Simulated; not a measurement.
# C₁₈H₁₂: a spread of methods and bases, part 2 of 2

Gaussian basis; the settings change from run to run. Earlier steps stand in the parts before.

### 8 B2PLYP/def2-mTZVPP

Set apart from the defaults: finite nuclei, high accuracy.

Contents of in.yaml:

```yaml
crystal:
  periodic: [false, false, false]
  atoms:
    - {symbol: C, position_ang: [-1.855981, 4.189580, 1.111957]}
    - {symbol: C, position_ang: [-0.901419, 4.434647, 0.097782]}
    - {symbol: C, position_ang: [-0.185830, 3.405774, -0.439074]}
    - {symbol: C, position_ang: [-0.382626, 2.074824, 0.005853]}
    - {symbol: C, position_ang: [0.337602, 1.001485, -0.527214]}
    - {symbol: C, position_ang: [0.150396, -0.299905, -0.097630]}
    - {symbol: C, position_ang: [-0.817719, -0.540800, 0.928236]}
    - {symbol: C, position_ang: [-1.034081, -1.877643, 1.392592]}
    - {symbol: C, position_ang: [-0.343322, -2.914855, 0.882262]}
    - {symbol: C, position_ang: [0.636418, -2.723618, -0.145421]}
    - {symbol: C, position_ang: [1.345076, -3.817261, -0.662685]}
    - {symbol: C, position_ang: [2.288130, -3.649352, -1.648232]}
    - {symbol: C, position_ang: [2.544458, -2.369319, -2.141958]}
    - {symbol: C, position_ang: [1.858460, -1.283664, -1.646389]}
    - {symbol: C, position_ang: [0.891793, -1.426277, -0.641829]}
    - {symbol: C, position_ang: [-1.535171, 0.515916, 1.461899]}
    - {symbol: C, position_ang: [-1.345706, 1.828808, 1.028443]}
    - {symbol: C, position_ang: [-2.071487, 2.921671, 1.564019]}
    - {symbol: H, position_ang: [-2.416610, 5.018416, 1.528641]}
    - {symbol: H, position_ang: [-0.741571, 5.448403, -0.250945]}
    - {symbol: H, position_ang: [0.547224, 3.591216, -1.217182]}
    - {symbol: H, position_ang: [1.061146, 1.223223, -1.302263]}
    - {symbol: H, position_ang: [-1.773425, -2.034521, 2.170727]}
    - {symbol: H, position_ang: [-0.516205, -3.923580, 1.242077]}
    - {symbol: H, position_ang: [1.134610, -4.805902, -0.268297]}
    - {symbol: H, position_ang: [2.829235, -4.503107, -2.039146]}
    - {symbol: H, position_ang: [3.286625, -2.226689, -2.918913]}
    - {symbol: H, position_ang: [2.079021, -0.303449, -2.048878]}
    - {symbol: H, position_ang: [-2.266033, 0.316477, 2.239749]}
    - {symbol: H, position_ang: [-2.802979, 2.729473, 2.341819]}
basis:
  gaussian: {orbitals: def2-mTZVPP, nuclear_model: gaussian}
hamiltonian: {xc: {name: B2PLYP}}
accuracy: high
output: {forces: true}
```

Started as:

```sh
dft run in.yaml --threads 10 --pin off --events-out ev --progress --plain --max-ram 110592MiB --backend cuda --devices 0, --max-vram 75GiB
```

The log of the run (excerpt; [...] marks lines left out):

```text
Functional definition: B2PLYP
  name "B2PLYP"
  cite "Grimme, J. Chem. Phys. 124, 034108 (2006) doi:10.1063/1.2148954"
  cite "Becke, Phys. Rev. A 38, 3098 (1988) doi:10.1103/PhysRevA.38.3098"
  cite "Lee, Yang & Parr, Phys. Rev. B 37, 785 (1988) doi:10.1103/PhysRevB.37.785"
[...]
8968 factors; integrals over basis functions are off by at most 1.3e-7 eV
[...]
mean field -18826.26136369 eV, -691.8523442173 hartree, gradient 6.1e-8 eV, S^2 0.000000; 0 other end points of the search recorded, 0 dependent functions left out
18 core orbitals not correlated: weight in the atoms' cores, before any rotation towards them, 1.000 or more for the frozen orbitals, at most 0.000 for the correlated occupied ones
reference -18826.26140623 eV, -691.8523457807 hartree; 42, 42 occupied and 342, 342 virtual orbitals, 8968 factors
second order -81.33259300 eV of doubles, -0.00000000 eV of singles
[...]
Atom 20 at     0.547224     3.591216    -1.217182 Å, force    -0.039609     0.000517     0.040037 eV/Å
Atom 21 at     1.061146     1.223223    -1.302263 Å, force    -0.040572    -0.002258     0.041853 eV/Å
Atom 22 at    -1.773425    -2.034521     2.170727 Å, force     0.037001    -0.003540    -0.036816 eV/Å
Atom 23 at    -0.516205    -3.923580     1.242077 Å, force     0.001549     0.053179    -0.011063 eV/Å
Atom 24 at     1.134610    -4.805902    -0.268297 Å, force     0.019754     0.047766    -0.028911 eV/Å
Atom 25 at     2.829235    -4.503107    -2.039146 Å, force    -0.033247     0.052227     0.022935 eV/Å
Atom 26 at     3.286625    -2.226689    -2.918913 Å, force    -0.044428    -0.009667     0.046200 eV/Å
Atom 27 at     2.079021    -0.303449    -2.048878 Å, force    -0.000369    -0.071606     0.013484 eV/Å
Atom 28 at    -2.266033     0.316477     2.239749 Å, force     0.028088     0.011136    -0.030437 eV/Å
Atom 29 at    -2.802979     2.729473     2.341819 Å, force     0.035336     0.019075    -0.039234 eV/Å
Dipole moment:     0.006927     0.003557    -0.007417 e Å
```

Wall time 13 s (1 × H100 with 10 threads of AMD EPYC 7R13, shared host); peak host memory 8 GiB.

Largest force 0.341 eV/Å, dipole 0.05 D.

### 9 wB97X/def2-mTZVP

This run has high accuracy.

in.yaml: that of step 8 with these lines changed.

```diff
@@ -34,4 +34,4 @@
 basis:
-  gaussian: {orbitals: def2-mTZVPP, nuclear_model: gaussian}
-hamiltonian: {xc: {name: B2PLYP}}
+  gaussian: {orbitals: def2-mTZVP}
+hamiltonian: {xc: {name: wB97X}}
 accuracy: high
```

The command is unchanged.

The log of the run (excerpt; [...] marks lines left out):

```text
Functional definition: wB97X
  name "wB97X"
  cite "Chai & Head-Gordon, J. Chem. Phys. 128, 084106 (2008) doi:10.1063/1.2834918"
  cite "Becke, J. Chem. Phys. 107, 8554 (1997) doi:10.1063/1.475007"
[...]
  # The coefficients of nought are those of the uniform gas.
[...]
      + exact_x_lr(omega)
[...]
      + integral(e_c_pw_opposite_spin*poly(b97_u_opposite, 1, cos1, cos2, cos3, cos4))
8204 factors; integrals over basis functions are off by at most 1.3e-7 eV
1059 factors; integrals over basis functions are off by at most 1.6e-9 eV
[...]
mean field -18861.90793359 eV, -693.1623314991 hartree, gradient 5.4e-8 eV, S^2 0.000000; 0 other end points of the search recorded, 0 dependent functions left out
[...]
reference -18861.90792823 eV, -693.1623313022 hartree; 60, 60 occupied and 318, 318 virtual orbitals, 8204 factors
Total energy: -18861.90792823 eV, -693.1623313022 hartree
[...]
Atom 20 at     0.547224     3.591216    -1.217182 Å, force     0.004163     0.015309    -0.007177 eV/Å
Atom 21 at     1.061146     1.223223    -1.302263 Å, force     0.004055     0.014194    -0.006590 eV/Å
Atom 22 at    -1.773425    -2.034521     2.170727 Å, force    -0.002653    -0.017398     0.005930 eV/Å
Atom 23 at    -0.516205    -3.923580     1.242077 Å, force    -0.012799    -0.001820     0.013546 eV/Å
Atom 24 at     1.134610    -4.805902    -0.268297 Å, force     0.008358    -0.016411    -0.005614 eV/Å
Atom 25 at     2.829235    -4.503107    -2.039146 Å, force     0.001251    -0.002358    -0.002075 eV/Å
Atom 26 at     3.286625    -2.226689    -2.918913 Å, force     0.002505    -0.001013    -0.002949 eV/Å
Atom 27 at     2.079021    -0.303449    -2.048878 Å, force     0.019192    -0.008372    -0.017842 eV/Å
Atom 28 at    -2.266033     0.316477     2.239749 Å, force    -0.013859    -0.000033     0.014200 eV/Å
Atom 29 at    -2.802979     2.729473     2.341819 Å, force    -0.010023     0.010111     0.008481 eV/Å
Dipole moment:     0.006469     0.004188    -0.007061 e Å
```

Wall time 11 s (1 × H100 with 10 threads of AMD EPYC 7R13, shared host); peak host memory 2.4 GiB.

Largest force 0.572 eV/Å, dipole 0.05 D.

### 10 B2PLYP/def2-SVP

Options: atoms shaken by 0.15 Å, density fitting with cc-pVTZ-jkfit, high accuracy, the search for lower states set to light.

Contents of in.yaml:

```yaml
crystal:
  periodic: [false, false, false]
  atoms:
    - {symbol: C, position_ang: [-1.770899, 4.146755, 1.068313]}
    - {symbol: C, position_ang: [-0.951929, 4.733558, 0.069427]}
    - {symbol: C, position_ang: [-0.279050, 3.386153, -0.584192]}
    - {symbol: C, position_ang: [-0.553219, 2.044581, 0.207092]}
    - {symbol: C, position_ang: [0.351042, 1.073815, -0.576994]}
    - {symbol: C, position_ang: [0.222592, -0.034893, 0.012008]}
    - {symbol: C, position_ang: [-0.730670, -0.518728, 0.960267]}
    - {symbol: C, position_ang: [-0.953191, -1.866037, 1.087400]}
    - {symbol: C, position_ang: [-0.128919, -2.978183, 0.966334]}
    - {symbol: C, position_ang: [0.492319, -2.324319, -0.403151]}
    - {symbol: C, position_ang: [1.379022, -3.657256, -0.653638]}
    - {symbol: C, position_ang: [1.990641, -3.856346, -1.436539]}
    - {symbol: C, position_ang: [2.603079, -2.155398, -2.198075]}
    - {symbol: C, position_ang: [1.878475, -1.465356, -1.702384]}
    - {symbol: C, position_ang: [0.857516, -1.457797, -0.759025]}
    - {symbol: C, position_ang: [-1.327200, 0.343925, 1.367368]}
    - {symbol: C, position_ang: [-1.380093, 1.872258, 0.978866]}
    - {symbol: C, position_ang: [-1.859662, 3.225926, 1.674236]}
    - {symbol: H, position_ang: [-2.450412, 5.097114, 1.594496]}
    - {symbol: H, position_ang: [-0.659968, 5.592659, -0.222479]}
    - {symbol: H, position_ang: [0.801974, 3.744965, -1.235947]}
    - {symbol: H, position_ang: [1.310565, 0.832001, -1.351607]}
    - {symbol: H, position_ang: [-1.753295, -1.976304, 1.937777]}
    - {symbol: H, position_ang: [-0.482261, -3.779544, 1.184561]}
    - {symbol: H, position_ang: [1.258611, -4.839495, -0.086025]}
    - {symbol: H, position_ang: [3.187573, -4.430235, -2.057776]}
    - {symbol: H, position_ang: [3.246666, -2.143609, -2.855311]}
    - {symbol: H, position_ang: [1.982332, -0.051682, -2.026723]}
    - {symbol: H, position_ang: [-2.511564, 0.316945, 2.204105]}
    - {symbol: H, position_ang: [-2.646182, 2.739418, 2.303978]}
basis:
  gaussian: {orbitals: def2-SVP, fitting: {mean_field: cc-pVTZ-jkfit}}
hamiltonian: {xc: {name: B2PLYP}}
accuracy: high
scf: {lower_state_search: light}
```

The command is unchanged.

The log of the run (excerpt; [...] marks lines left out):

```text
Functional definition: B2PLYP
  name "B2PLYP"
  cite "Grimme, J. Chem. Phys. 124, 034108 (2006) doi:10.1063/1.2148954"
  cite "Becke, Phys. Rev. A 38, 3098 (1988) doi:10.1103/PhysRevA.38.3098"
  cite "Lee, Yang & Parr, Phys. Rev. B 37, 785 (1988) doi:10.1103/PhysRevB.37.785"
[...]
1782 factors; integrals over basis functions are off by at most 1.5e-1 eV
[...]
mean field -18760.39362137 eV, -689.4317493339 hartree, gradient 5.7e-8 eV, S^2 0.000000; 0 other end points of the search recorded, 0 dependent functions left out; unrestricted orbitals would lower it
18 core orbitals not correlated: weight in the atoms' cores, before any rotation towards them, 1.000 or more for the frozen orbitals, at most 0.000 for the correlated occupied ones
reference -18760.39366759 eV, -689.4317510324 hartree; 42, 42 occupied and 252, 252 virtual orbitals, 1782 factors
second order -80.97444750 eV of doubles, -0.00000000 eV of singles
Total energy: -18782.25676842 eV, -690.2352051684 hartree
```

It took 2.6 s on 1 × H100 with 10 threads of AMD EPYC 7R13, shared host; peak host memory 1.5 GiB.

### 11 The runs in one table

```csv
level,charge,multiplicity,geometry,functions,energy (eV),time
RPA/STO-3G,0,1,relaxed,102,-18552.057,4.9 s
B97M-V/def2-SVP,0,1,shaken,312,-18845.614,3.2 s
B2GP-PLYP/cc-pVTZ,0,1,shaken,708,-18853.472,32 s
CAM-B3LYP/STO-3G,0,1,relaxed,102,-18619.764,4.4 s
rPW86-PBE/def2-TZVPP,0,1,relaxed,726,-18913.448,6 s
HF/def2-TZVPD,0,1,relaxed,774,-18745.505,3.7 s
B2PLYP/def2-mTZVPP,0,1,relaxed,402,-18848.221,13 s
wB97X/def2-mTZVP,0,1,relaxed,378,-18861.908,11 s
B2PLYP/def2-SVP,0,1,shaken,312,-18782.257,2.6 s
```

### 12 Results

This closing draws on all 2 parts.

| quantity | value |
| --- | --- |
| runs | 9 |
| quickest | B2PLYP/def2-SVP, 2.6 s |
| slowest | B2GP-PLYP/cc-pVTZ, 32 s |
| spread of total energies, same state and geometry | 361.4 eV |
| dipole, same state and geometry | 0.02 to 0.05 D |

B2GP-PLYP/cc-pVTZ took 12 times as long as B2PLYP/def2-SVP. The jobs differ in tasks and options as well as level. The totals spread over 361 eV; they can't be compared across methods or bases. At the PBE0-D4/def2-TZVP geometry and in the same state, runs without warnings or point charges leave forces up to 0.90 eV/Å (CAM-B3LYP/STO-3G), against 31.9 eV/Å where the atoms were moved.
